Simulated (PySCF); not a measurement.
# SnCl₄: fields and orbitals

For SnCl₄, the scripts below localise its valence orbitals, measure its response to a uniform field, compute its lowest excited states, analyse its density (charges, bond critical points, surface potential) and see where an electron leaves and enters.

Program: PySCF 2.14.0. Level of theory: levels as typed in each script, gas phase, geometry from GFN2-xTB. These are calculated values, not measurements.

### Step 1. Where the work starts

SMILES `Cl[Sn](Cl)(Cl)Cl`, 5 atoms, charge 0, spin multiplicity 1.

Bond lengths: Cl1–Sn2 2.317 Å, Sn2–Cl3 2.317 Å, Sn2–Cl4 2.316 Å, Sn2–Cl5 2.316 Å. Angles: Cl1–Sn2–Cl3 109.5°, Cl1–Sn2–Cl4 109.5°, Cl1–Sn2–Cl5 109.5°, Cl3–Sn2–Cl4 109.5°, Cl3–Sn2–Cl5 109.5°, Cl4–Sn2–Cl5 109.5°.

Coordinates:

```xyz
5

Cl    1.84825   -1.33734    0.40273
Sn    0.00005   -0.00006   -0.00007
Cl   -1.84829   -1.33738   -0.40259
Cl    0.40272    1.33743   -1.84778
Cl   -0.40280    1.33748    1.84784
```

### Step 2. Localised orbitals (B3LYP/def2-tzvp)

File input.py:

```python
import numpy as np
from pyscf import gto, scf, dft, lo
from pyscf.data.elements import chemcore

def solve(mol, dm0=None, hcore=None):
    mf = (dft.UKS if mol.spin else dft.RKS)(mol, xc='b3lyp')
    mf.grids.level = 3
    mf = mf.density_fit(auxbasis='def2-universal-jkfit')
    mf.conv_tol, mf.max_cycle = 1e-8, 80
    if hcore is not None:
        mf.get_hcore = lambda *args: hcore
    mf.kernel(dm0)
    if not mf.converged:
        mf = mf.newton().run(mf.mo_coeff, mf.mo_occ, max_cycle=30)
    assert mf.converged, 'SCF not converged'
    return mf

mol = gto.M(atom='''
Cl     1.84825    -1.33734     0.40273
Sn     0.00005    -0.00006    -0.00007
Cl    -1.84829    -1.33738    -0.40259
Cl     0.40272     1.33743    -1.84778
Cl    -0.40280     1.33748     1.84784
''', basis='def2-tzvp', ecp={'Sn': 'def2-tzvp'}, charge=0, spin=0, verbose=4)
mf = solve(mol)
occ_all = mf.mo_coeff[:, mf.mo_occ > 0]
occ = occ_all[:, chemcore(mol):]
bo = lo.Boys(mol, occ)
loc = bo.kernel()
for _ in range(5):
    new, stable = bo.stability(return_status=True)
    if stable:
        break
    loc = bo.kernel(new)
fock, s = mf.get_fock(), mf.get_ovlp()
ortho = lo.orth_ao(mol, 'meta_lowdin')
labels = mol.ao_labels(fmt=None)
vir = loc[:, :0]
both = np.hstack([loc, vir])
p = (ortho.T @ s @ both) ** 2
pop = np.array([p[[l[0] == a for l in labels]].sum(0) for a in range(mol.natm)])
spd = np.array([[p[[l[0] == a and l[2][-1] == k for l in labels]].sum(0) for k in 'spd'] for a in range(mol.natm)])
eps = np.einsum('pi,pq,qi->i', both, fock, both)
for i in np.argsort(eps):
    top = np.argsort(-pop[:, i])[:3]
    print('%3d %s %9.4f Eh ' % (i + 1, 'occ' if i < loc.shape[1] else 'vir', eps[i]), '  '.join('%s%d %.3f' % (mol.atom_symbol(a), a + 1, pop[a, i]) for a in top))
np.savez('result.npz', c=both, nocc=loc.shape[1], pop=pop, spd=spd, eps=eps, e=mf.e_tot)
```

Run with:

```
$ OMP_NUM_THREADS=1 python input.py
```

What it wrote:

```text
[ENV] PYSCF_TMPDIR <dir>
[ENV] PYSCF_MAX_MEMORY 1650
[INPUT] verbose = 4
[INPUT] num. atoms = 5
[INPUT] num. electrons = 90
[INPUT] charge = 0
[INPUT] spin (= nelec alpha-beta = 2S) = 0
[INPUT] symmetry False subgroup None
[INPUT] Mole.unit = angstrom
[INPUT] Symbol           X                Y                Z      unit          X                Y                Z       unit  Magmom
[INPUT]  1 Cl     1.848250000000  -1.337340000000   0.402730000000 AA    3.492686309727  -2.527206335426   0.761049402146 Bohr   0.0
[INPUT]  2 Sn     0.000050000000  -0.000060000000  -0.000070000000 AA    0.000094486306  -0.000113383567  -0.000132280829 Bohr   0.0
[INPUT]  3 Cl    -1.848290000000  -1.337380000000  -0.402590000000 AA   -3.492761898772  -2.527281924471  -0.760784840489 Bohr   0.0
[INPUT]  4 Cl     0.402720000000   1.337430000000  -1.847780000000 AA    0.761030504885   2.527376410777  -3.491798138449 Bohr   0.0
[INPUT]  5 Cl    -0.402800000000   1.337480000000   1.847840000000 AA   -0.761181682975   2.527470897083   3.491911522016 Bohr   0.0

nuclear repulsion = 584.31634690219
number of shells = 68
number of NR pGTOs = 343
number of NR cGTOs = 198
basis = def2-tzvp
ecp = {'Sn': 'def2-tzvp'}

******** <class 'pyscf.df.df_jk.DFRKS'> ********
method = DFRKS
initial guess = minao
damping factor = 0
level_shift factor = 0
DIIS = <class 'pyscf.scf.diis.CDIIS'>
diis_start_cycle = 1
diis_space = 8
diis_damp = 0
SCF conv_tol = 1e-08
SCF conv_tol_grad = None
SCF max_cycles = 80
direct_scf = False
XC library pyscf.dft.libxc version 7.0.0
    S. Lehtola, C. Steigemann, M. J.T. Oliveira, and M. A.L. Marques.,  SoftwareX 7, 1–5 (2018)
XC functionals = b3lyp
    P. J. Stephens, F. J. Devlin, C. F. Chabalowski, and M. J. Frisch.,  J. Phys. Chem. 98, 11623 (1994)
radial grids:
    Treutler-Ahlrichs [JCP 102, 346 (1995); DOI:10.1063/1.469408] (M4) radial grids

becke partition: Becke, JCP 88, 2547 (1988); DOI:10.1063/1.454033
pruning grids: <function nwchem_prune at 0xe87505b9f6a0>
grids dens level: 3
symmetrized grids: False
atomic radii adjust function: <function treutler_atomic_radii_adjust at 0xe87505be05e0>
small_rho_cutoff = 0
Set gradient conv threshold to 0.0001
Initial guess from minao.
tot grids = 97480
******** <class 'pyscf.df.df.DF'> ********
auxbasis = def2-universal-jkfit
init E= -2018.95600003554
  HOMO = -0.633257922408802  LUMO = -0.55132985062995  gap/eV = 2.22938
cycle= 1 E= -2053.72978495111  delta_E= -34.8  |g|= 2.97  |ddm|= 31.4
  HOMO = -0.0362321327259342  LUMO = 0.107358490015281  gap/eV = 3.90730
cycle= 2 E= -2051.42246489667  delta_E= 2.31  |g|= 4.84  |ddm|= 7.95
  HOMO = -0.328222294720183  LUMO = -0.106034435460103  gap/eV = 6.04604
cycle= 3 E= -2055.44460179101  delta_E= -4.02  |g|= 0.289  |ddm|= 3.47
  HOMO = -0.350933496285419  LUMO = -0.147219888730461  gap/eV = 5.54333
cycle= 4 E= -2055.4648628324  delta_E= -0.0203  |g|= 0.0531  |ddm|= 0.467
  HOMO = -0.347925923179124  LUMO = -0.138872597443111  gap/eV = 5.68863
cycle= 5 E= -2055.46560855942  delta_E= -0.000746  |g|= 0.028  |ddm|= 0.102
  HOMO = -0.347545024579144  LUMO = -0.139046073177965  gap/eV = 5.67355
cycle= 6 E= -2055.46580606511  delta_E= -0.000198  |g|= 0.00354  |ddm|= 0.0222
  HOMO = -0.347737615432606  LUMO = -0.13936795754806  gap/eV = 5.67003
cycle= 7 E= -2055.46580890773  delta_E= -2.84e-06  |g|= 0.000638  |ddm|= 0.00411
  HOMO = -0.347696273031787  LUMO = -0.139363445365206  gap/eV = 5.66902
cycle= 8 E= -2055.46580898026  delta_E= -7.25e-08  |g|= 0.000121  |ddm|= 0.000803
  HOMO = -0.347713847300631  LUMO = -0.139378632225032  gap/eV = 5.66909
cycle= 9 E= -2055.46580898356  delta_E= -3.31e-09  |g|= 9.08e-06  |ddm|= 0.000125
  HOMO = -0.347711625521402  LUMO = -0.139376523947547  gap/eV = 5.66909
Extra cycle  E= -2055.46580898356  delta_E= 2.27e-12  |g|= 1.01e-05  |ddm|= 2.03e-05
converged SCF energy = -2055.46580898356

******** <class 'pyscf.lo.boys.Boys'> ********
conv_tol = 1e-06
conv_tol_grad = None
max_cycle = 100
max_stepsize = 0.05
max_iters = 20
kf_interval = 5
kf_trust_region = 5
ah_start_tol = 1000000000.0
ah_start_cycle = 1
ah_level_shift = 0
ah_conv_tol = 1e-12
ah_lindep = 1e-14
ah_max_cycle = 40
ah_trust_region = 3
init_guess = atomic
algorithm = ciah
Set conv_tol_grad to 0.000316228

WARN: Weak orthogonality for localized orbitals 1.9091775199848307e-09

Init f(x)= 80.18590683625  |g|= 16.866
macro= 1  f(x)= 71.405460426773  delta_f= -8.78045  |g|= 8.98837  4 KF 20 Hx
macro= 2  f(x)= 67.762508841222  delta_f= -3.64295  |g|= 5.97332  4 KF 20 Hx
macro= 3  f(x)= 66.661157244215  delta_f= -1.10135  |g|= 1.5399  4 KF 20 Hx
macro= 4  f(x)= 66.543401138098  delta_f= -0.117756  |g|= 0.261892  4 KF 22 Hx
macro= 5  f(x)= 66.532718513908  delta_f= -0.0106826  |g|= 0.086621  3 KF 13 Hx
macro= 6  f(x)= 66.531978882143  delta_f= -0.000739632  |g|= 0.0975277  4 KF 24 Hx
macro= 7  f(x)= 66.531759604162  delta_f= -0.000219278  |g|= 0.036812  5 KF 26 Hx
macro= 8  f(x)= 66.531716604326  delta_f= -4.29998e-05  |g|= 0.00666017  3 KF 17 Hx
macro= 9  f(x)= 66.531707754755  delta_f= -8.84957e-06  |g|= 0.00184757  4 KF 22 Hx
macro= 10  f(x)= 66.531666061035  delta_f= -4.16937e-05  |g|= 0.00277725  1 KF 6 Hx
macro= 11  f(x)= 66.531643200537  delta_f= -2.28605e-05  |g|= 0.00165084  5 KF 22 Hx
macro= 12  f(x)= 66.531643682188  delta_f= 4.81651e-07  |g|= 0.00125274  3 KF 12 Hx
macro= 13  f(x)= 66.531650072683  delta_f= 6.3905e-06  |g|= 0.00118302  1 KF 6 Hx
macro= 14  f(x)= 66.531647038228  delta_f= -3.03446e-06  |g|= 0.00144642  5 KF 25 Hx
macro= 15  f(x)= 66.53164523912  delta_f= -1.79911e-06  |g|= 0.00162466  2 KF 6 Hx
macro= 16  f(x)= 66.531638488529  delta_f= -6.75059e-06  |g|= 0.00215437  1 KF 4 Hx
macro= 17  f(x)= 66.531638133487  delta_f= -3.55042e-07  |g|= 0.000431626  2 KF 10 Hx
macro= 18  f(x)= 66.531638091312  delta_f= -4.21751e-08  |g|= 0.000407117  1 KF 5 Hx
macro= 19  f(x)= 66.5316379239  delta_f= -1.67412e-07  |g|= 0.000650749  1 KF 5 Hx
macro= 20  f(x)= 66.531636318059  delta_f= -1.60584e-06  |g|= 0.000198026  3 KF 18 Hx
macro= 21  f(x)= 66.531636318059  delta_f= -2.84217e-13  |g|= 4.91288e-05  1 KF 1 Hx
macro X = 21  f(x)= 66.531636318059  |g|= 4.91288e-05  42 intor 61 KF 304 Hx
stability: lowest eigs of H = [-4.41861458e+00 -4.41794242e+00  1.16723764e-04]
Boys wavefunction has an internal instability

******** <class 'pyscf.lo.boys.Boys'> ********
conv_tol = 1e-06
conv_tol_grad = None
max_cycle = 100
max_stepsize = 0.05
max_iters = 20
kf_interval = 5
kf_trust_region = 5
ah_start_tol = 1000000000.0
ah_start_cycle = 1
ah_level_shift = 0
ah_conv_tol = 1e-12
ah_lindep = 1e-14
ah_max_cycle = 40
ah_trust_region = 3
init_guess = atomic
algorithm = ciah
Set conv_tol_grad to 0.000316228
Init f(x)= 66.162701408437  |g|= 2.52247
macro= 1  f(x)= 65.829968732148  delta_f= -0.332733  |g|= 0.583328  4 KF 21 Hx
macro= 2  f(x)= 65.824401953109  delta_f= -0.00556678  |g|= 0.151312  3 KF 9 Hx
macro= 3  f(x)= 65.824258756393  delta_f= -0.000143197  |g|= 0.000734962  4 KF 21 Hx
macro= 4  f(x)= 65.824258609289  delta_f= -1.47104e-07  |g|= 0.000139999  2 KF 9 Hx
macro X = 4  f(x)= 65.824258609289  |g|= 0.000139999  8 intor 13 KF 60 Hx
stability: lowest eigs of H = [9.33271755e-05 3.94426786e-04 4.51856027e-04]
Boys wavefunction is stable in the internal stability analysis

WARN: Weak orthogonality for localized orbitals 1.9091775199848307e-09

  4 occ   -1.1197 Eh  Sn2 0.991  Cl3 0.003  Cl1 0.003
  5 occ   -1.1177 Eh  Sn2 0.984  Cl5 0.007  Cl4 0.006
  1 occ   -1.1177 Eh  Sn2 0.984  Cl4 0.007  Cl5 0.006
  2 occ   -1.1153 Eh  Sn2 0.984  Cl5 0.005  Cl3 0.005
  3 occ   -1.1153 Eh  Sn2 0.984  Cl4 0.005  Cl1 0.005
 10 occ   -0.5597 Eh  Cl4 0.808  Sn2 0.168  Cl3 0.008
 12 occ   -0.5597 Eh  Cl5 0.808  Sn2 0.168  Cl1 0.008
  6 occ   -0.5596 Eh  Cl1 0.806  Sn2 0.170  Cl5 0.008
 13 occ   -0.5596 Eh  Cl3 0.806  Sn2 0.170  Cl4 0.008
 11 occ   -0.4850 Eh  Cl4 0.992  Sn2 0.006  Cl5 0.001
  7 occ   -0.4850 Eh  Cl4 0.992  Sn2 0.006  Cl1 0.001
 15 occ   -0.4850 Eh  Cl4 0.992  Sn2 0.006  Cl3 0.001
 19 occ   -0.4850 Eh  Cl1 0.992  Sn2 0.006  Cl4 0.001
 17 occ   -0.4850 Eh  Cl1 0.992  Sn2 0.006  Cl5 0.001
  8 occ   -0.4850 Eh  Cl1 0.992  Sn2 0.006  Cl3 0.001
 20 occ   -0.4850 Eh  Cl5 0.992  Sn2 0.006  Cl4 0.001
  9 occ   -0.4850 Eh  Cl3 0.992  Sn2 0.006  Cl5 0.001
 18 occ   -0.4850 Eh  Cl3 0.992  Sn2 0.006  Cl4 0.001
 16 occ   -0.4850 Eh  Cl5 0.992  Sn2 0.006  Cl1 0.001
 21 occ   -0.4850 Eh  Cl3 0.992  Sn2 0.006  Cl1 0.001
 14 occ   -0.4850 Eh  Cl5 0.992  Sn2 0.006  Cl3 0.001
```

Wall time 47 s (1 thread of Arm Neoverse N1, shared host); peak memory 0.76 GiB.

### Step 3. Response to an electric field (HF/def2-svpd)

File input.py:

```python
import numpy as np
from pyscf import gto, scf, dft
from pyscf.scf import atom_ks, atom_hf
from scipy.linalg import block_diag

def solve(mol, dm0=None, hcore=None):
    mf = scf.UHF(mol) if mol.spin else scf.RHF(mol)
    mf = mf.density_fit(auxbasis='def2-universal-jkfit')
    mf.conv_tol, mf.max_cycle = 1e-8, 80
    if hcore is not None:
        mf.get_hcore = lambda *args: hcore
    mf.kernel(dm0)
    if not mf.converged:
        mf = mf.newton().run(mf.mo_coeff, mf.mo_occ, max_cycle=30)
    assert mf.converged, 'SCF not converged'
    return mf

mol = gto.M(atom='''
Cl     1.84825    -1.33734     0.40273
Sn     0.00005    -0.00006    -0.00007
Cl    -1.84829    -1.33738    -0.40259
Cl     0.40272     1.33743    -1.84778
Cl    -0.40280     1.33748     1.84784
''', basis='def2-svpd', ecp={'Sn': 'def2-svpd'}, charge=0, spin=0, verbose=4)
field = np.array([-0.008, -0.0, -0.0])  # atomic units
mol.set_common_orig(mol.atom_charges() @ mol.atom_coords() / mol.atom_charges().sum())
mf = solve(mol)
out = dict(dm0=mf.make_rdm1(), d0=mf.dip_moment(unit='AU'), e0=mf.e_tot)
for name, sign in (('p', 1), ('m', -1)):
    h = mf.get_hcore() + sign * np.einsum('x,xij->ij', field, mol.intor('int1e_r'))
    mi = solve(mol, mf.make_rdm1(), h)
    out.update({'dm' + name: mi.make_rdm1(), 'd' + name: mi.dip_moment(unit='AU'), 'e' + name: mi.e_tot})
# spherically averaged free atoms, for the promolecule
atm = scf.atom_hf.get_atm_nrhf(mol)
pro = block_diag(*[(atm[a[0]][2] * atm[a[0]][3]) @ atm[a[0]][2].T for a in mol._atom])
np.savez('result.npz', pro=pro, **out)
```

Run with:

```
$ OMP_NUM_THREADS=1 python input.py
```

What it wrote:

```text
[ENV] PYSCF_TMPDIR <dir>
[ENV] PYSCF_MAX_MEMORY 1650
[INPUT] verbose = 4
[INPUT] num. atoms = 5
[INPUT] num. electrons = 90
[INPUT] charge = 0
[INPUT] spin (= nelec alpha-beta = 2S) = 0
[INPUT] symmetry False subgroup None
[INPUT] Mole.unit = angstrom
[INPUT] Symbol           X                Y                Z      unit          X                Y                Z       unit  Magmom
[INPUT]  1 Cl     1.848250000000  -1.337340000000   0.402730000000 AA    3.492686309727  -2.527206335426   0.761049402146 Bohr   0.0
[INPUT]  2 Sn     0.000050000000  -0.000060000000  -0.000070000000 AA    0.000094486306  -0.000113383567  -0.000132280829 Bohr   0.0
[INPUT]  3 Cl    -1.848290000000  -1.337380000000  -0.402590000000 AA   -3.492761898772  -2.527281924471  -0.760784840489 Bohr   0.0
[INPUT]  4 Cl     0.402720000000   1.337430000000  -1.847780000000 AA    0.761030504885   2.527376410777  -3.491798138449 Bohr   0.0
[INPUT]  5 Cl    -0.402800000000   1.337480000000   1.847840000000 AA   -0.761181682975   2.527470897083   3.491911522016 Bohr   0.0

nuclear repulsion = 584.31634690219
number of shells = 56
number of NR pGTOs = 247
number of NR cGTOs = 140
basis = def2-svpd
ecp = {'Sn': 'def2-svpd'}

******** <class 'pyscf.df.df_jk.DFRHF'> ********
method = DFRHF
initial guess = minao
damping factor = 0
level_shift factor = 0
DIIS = <class 'pyscf.scf.diis.CDIIS'>
diis_start_cycle = 1
diis_space = 8
diis_damp = 0
SCF conv_tol = 1e-08
SCF conv_tol_grad = None
SCF max_cycles = 80
direct_scf = False
Set gradient conv threshold to 0.0001
Initial guess from minao.
******** <class 'pyscf.df.df.DF'> ********
auxbasis = def2-universal-jkfit
init E= -2027.39483463373
  HOMO = -0.766472646773371  LUMO = -0.597293232699798  gap/eV = 4.60361
cycle= 1 E= -2050.26963166137  delta_E= -22.9  |g|= 1.76  |ddm|= 7.41
  HOMO = -0.40294867218491  LUMO = 0.0528760415152024  gap/eV = 12.40362
cycle= 2 E= -2050.76442630799  delta_E= -0.495  |g|= 0.972  |ddm|= 4.25
  HOMO = -0.482039265421113  LUMO = -0.0146005687709945  gap/eV = 12.71965
cycle= 3 E= -2050.9730797411  delta_E= -0.209  |g|= 0.0681  |ddm|= 1.16
  HOMO = -0.487736387410121  LUMO = -0.00528343225096251  gap/eV = 13.12821
cycle= 4 E= -2050.97500086087  delta_E= -0.00192  |g|= 0.0218  |ddm|= 0.142
  HOMO = -0.487395773892173  LUMO = -0.00529767571027406  gap/eV = 13.11856
cycle= 5 E= -2050.97518939029  delta_E= -0.000189  |g|= 0.00484  |ddm|= 0.0426
  HOMO = -0.48733269175359  LUMO = -0.00463849462696686  gap/eV = 13.13478
cycle= 6 E= -2050.97520599084  delta_E= -1.66e-05  |g|= 0.000467  |ddm|= 0.0193
  HOMO = -0.487294959707623  LUMO = -0.00462930257378247  gap/eV = 13.13400
cycle= 7 E= -2050.97520614337  delta_E= -1.53e-07  |g|= 9.21e-05  |ddm|= 0.00189
  HOMO = -0.487305557766081  LUMO = -0.00464019963618512  gap/eV = 13.13399
cycle= 8 E= -2050.97520614919  delta_E= -5.82e-09  |g|= 2.35e-05  |ddm|= 0.000293
  HOMO = -0.487300025736692  LUMO = -0.00463713455811643  gap/eV = 13.13393
Extra cycle  E= -2050.97520614955  delta_E= -3.52e-10  |g|= 9.37e-06  |ddm|= 4.62e-05
converged SCF energy = -2050.97520614955
Dipole moment(X, Y, Z, A.U.):  0.00035,  0.00003, -0.00052

******** <class 'pyscf.df.df_jk.DFRHF'> ********
method = DFRHF
initial guess = minao
damping factor = 0
level_shift factor = 0
DIIS = <class 'pyscf.scf.diis.CDIIS'>
diis_start_cycle = 1
diis_space = 8
diis_damp = 0
SCF conv_tol = 1e-08
SCF conv_tol_grad = None
SCF max_cycles = 80
direct_scf = False
Overwritten attributes  get_hcore  of <class 'pyscf.df.df_jk.DFRHF'>
Set gradient conv threshold to 0.0001
******** <class 'pyscf.df.df.DF'> ********
auxbasis = def2-universal-jkfit
init E= -2050.97520337158
  HOMO = -0.467803786108869  LUMO = -0.00904202865191195  gap/eV = 12.48354
cycle= 1 E= -2050.9776891347  delta_E= -0.00249  |g|= 0.0252  |ddm|= 0.12
  HOMO = -0.478298620108579  LUMO = -0.00739287194264193  gap/eV = 12.81400
cycle= 2 E= -2050.97791239321  delta_E= -0.000223  |g|= 0.00796  |ddm|= 0.0562
  HOMO = -0.476865696474721  LUMO = -0.00757297703655269  gap/eV = 12.77011
cycle= 3 E= -2050.97794264768  delta_E= -3.03e-05  |g|= 0.00276  |ddm|= 0.0147
  HOMO = -0.477877413621662  LUMO = -0.00742725610316342  gap/eV = 12.80160
cycle= 4 E= -2050.97794991381  delta_E= -7.27e-06  |g|= 0.000703  |ddm|= 0.0111
  HOMO = -0.477898495855133  LUMO = -0.00745821272879965  gap/eV = 12.80133
cycle= 5 E= -2050.97795043462  delta_E= -5.21e-07  |g|= 0.000275  |ddm|= 0.00252
  HOMO = -0.477924402843006  LUMO = -0.00743559429413665  gap/eV = 12.80265
cycle= 6 E= -2050.97795050648  delta_E= -7.19e-08  |g|= 8.19e-05  |ddm|= 0.000973
  HOMO = -0.47793597680023  LUMO = -0.00744294193643924  gap/eV = 12.80277
cycle= 7 E= -2050.97795051091  delta_E= -4.43e-09  |g|= 2.12e-05  |ddm|= 0.00023
  HOMO = -0.477936755698955  LUMO = -0.00744033048646031  gap/eV = 12.80286
Extra cycle  E= -2050.97795051115  delta_E= -2.43e-10  |g|= 9.55e-06  |ddm|= 4.16e-05
converged SCF energy = -2050.97795051115
Dipole moment(X, Y, Z, A.U.): -0.68684, -0.00174, -0.00052

******** <class 'pyscf.df.df_jk.DFRHF'> ********
method = DFRHF
initial guess = minao
damping factor = 0
level_shift factor = 0
DIIS = <class 'pyscf.scf.diis.CDIIS'>
diis_start_cycle = 1
diis_space = 8
diis_damp = 0
SCF conv_tol = 1e-08
SCF conv_tol_grad = None
SCF max_cycles = 80
direct_scf = False
Set gradient conv threshold to 0.0001
******** <class 'pyscf.df.df.DF'> ********
auxbasis = def2-universal-jkfit
init E= -2050.9752089275
  HOMO = -0.467823029992952  LUMO = -0.00904040625945157  gap/eV = 12.48411
cycle= 1 E= -2050.97769469123  delta_E= -0.00249  |g|= 0.0252  |ddm|= 0.12
  HOMO = -0.478318312330335  LUMO = -0.00739218964992716  gap/eV = 12.81455
cycle= 2 E= -2050.97791794885  delta_E= -0.000223  |g|= 0.00796  |ddm|= 0.0562
  HOMO = -0.4768853967807  LUMO = -0.00757210988832924  gap/eV = 12.77067
cycle= 3 E= -2050.97794820258  delta_E= -3.03e-05  |g|= 0.00276  |ddm|= 0.0147
  HOMO = -0.47789712094836  LUMO = -0.00742656234417893  gap/eV = 12.80216
cycle= 4 E= -2050.97795546859  delta_E= -7.27e-06  |g|= 0.000703  |ddm|= 0.0111
  HOMO = -0.477918132179441  LUMO = -0.00745746005913617  gap/eV = 12.80189
cycle= 5 E= -2050.97795598931  delta_E= -5.21e-07  |g|= 0.000275  |ddm|= 0.00252
  HOMO = -0.477944057024148  LUMO = -0.00743486735020582  gap/eV = 12.80321
cycle= 6 E= -2050.97795606113  delta_E= -7.18e-08  |g|= 8.19e-05  |ddm|= 0.000973
  HOMO = -0.477955607336799  LUMO = -0.00744221423542513  gap/eV = 12.80332
cycle= 7 E= -2050.97795606555  delta_E= -4.42e-09  |g|= 2.12e-05  |ddm|= 0.00023
  HOMO = -0.477956385639234  LUMO = -0.00743960007685729  gap/eV = 12.80341
Extra cycle  E= -2050.9779560658  delta_E= -2.51e-10  |g|= 9.55e-06  |ddm|= 4.16e-05
converged SCF energy = -2050.9779560658
Dipole moment(X, Y, Z, A.U.):  0.68754, -0.00173, -0.00052
Spherically averaged atomic HF for {'Sn', 'Cl'}

******** <class 'pyscf.scf.atom_hf.AtomSphAverageRHF'> ********
method = AtomSphAverageRHF
initial guess = minao
damping factor = 0
level_shift factor = 0
DIIS = <class 'pyscf.scf.diis.CDIIS'>
diis_start_cycle = 1
diis_space = 8
diis_damp = 0
SCF conv_tol = 1e-09
SCF conv_tol_grad = None
SCF max_cycles = 50
direct_scf = True
direct_scf_tol = 1e-13
atom = Cl
Set gradient conv threshold to 3.16228e-05
init E= -459.093458573344
cycle= 1 E= -459.126278730407  delta_E= -0.0328  |g|=    0  |ddm|= 0.16
cycle= 2 E= -459.126400213694  delta_E= -0.000121  |g|=    0  |ddm|= 0.0333
cycle= 3 E= -459.126408191022  delta_E= -7.98e-06  |g|=    0  |ddm|= 0.00768
cycle= 4 E= -459.126408371779  delta_E= -1.81e-07  |g|=    0  |ddm|= 0.00151
cycle= 5 E= -459.12640837198  delta_E= -2.01e-10  |g|=    0  |ddm|= 7.69e-05
Extra cycle  E= -459.126408371982  delta_E= -2.16e-12  |g|=    0  |ddm|= 7.53e-06
Atomic HF for atom  Cl  converged. SCF energy = -459.126408371982

******** <class 'pyscf.scf.atom_hf.AtomSphAverageRHF'> ********
method = AtomSphAverageRHF
initial guess = minao
damping factor = 0
level_shift factor = 0
DIIS = <class 'pyscf.scf.diis.CDIIS'>
diis_start_cycle = 1
diis_space = 8
diis_damp = 0
SCF conv_tol = 1e-09
SCF conv_tol_grad = None
SCF max_cycles = 50
direct_scf = True
direct_scf_tol = 1e-13
atom = Sn
Set gradient conv threshold to 3.16228e-05
init E= -190.034330239005
cycle= 1 E= -212.714788089869  delta_E= -22.7  |g|=    0  |ddm|=  6.1
cycle= 2 E= -213.104754782782  delta_E= -0.39  |g|=    0  |ddm|= 3.77
cycle= 3 E= -213.141147736139  delta_E= -0.0364  |g|=    0  |ddm|= 0.583
cycle= 4 E= -213.141251693145  delta_E= -0.000104  |g|=    0  |ddm|= 0.0628
cycle= 5 E= -213.141260206451  delta_E= -8.51e-06  |g|=    0  |ddm|= 0.0197
cycle= 6 E= -213.141260225861  delta_E= -1.94e-08  |g|=    0  |ddm|= 0.000843
cycle= 7 E= -213.141260225917  delta_E= -5.59e-11  |g|=    0  |ddm|= 8.98e-05
Extra cycle  E= -213.141260225918  delta_E= -4.26e-13  |g|=    0  |ddm|= 3.86e-06
Atomic HF for atom  Sn  converged. SCF energy = -213.141260225918
```

Run time: 15 s. Hardware: 1 thread of Arm Neoverse N1, shared host; peak memory 0.33 GiB.

The free atoms at the end serve only for the promolecule density; their printed energies are not used.

### Step 4. Post-processing

Change of the density in a field of 0.41 V/Å.

The induced dipole is 1.75 D (along the field); α along this axis, from the fields in both directions, is 86 bohr³ (12.7 Å³).

[end of part 1 of 4]
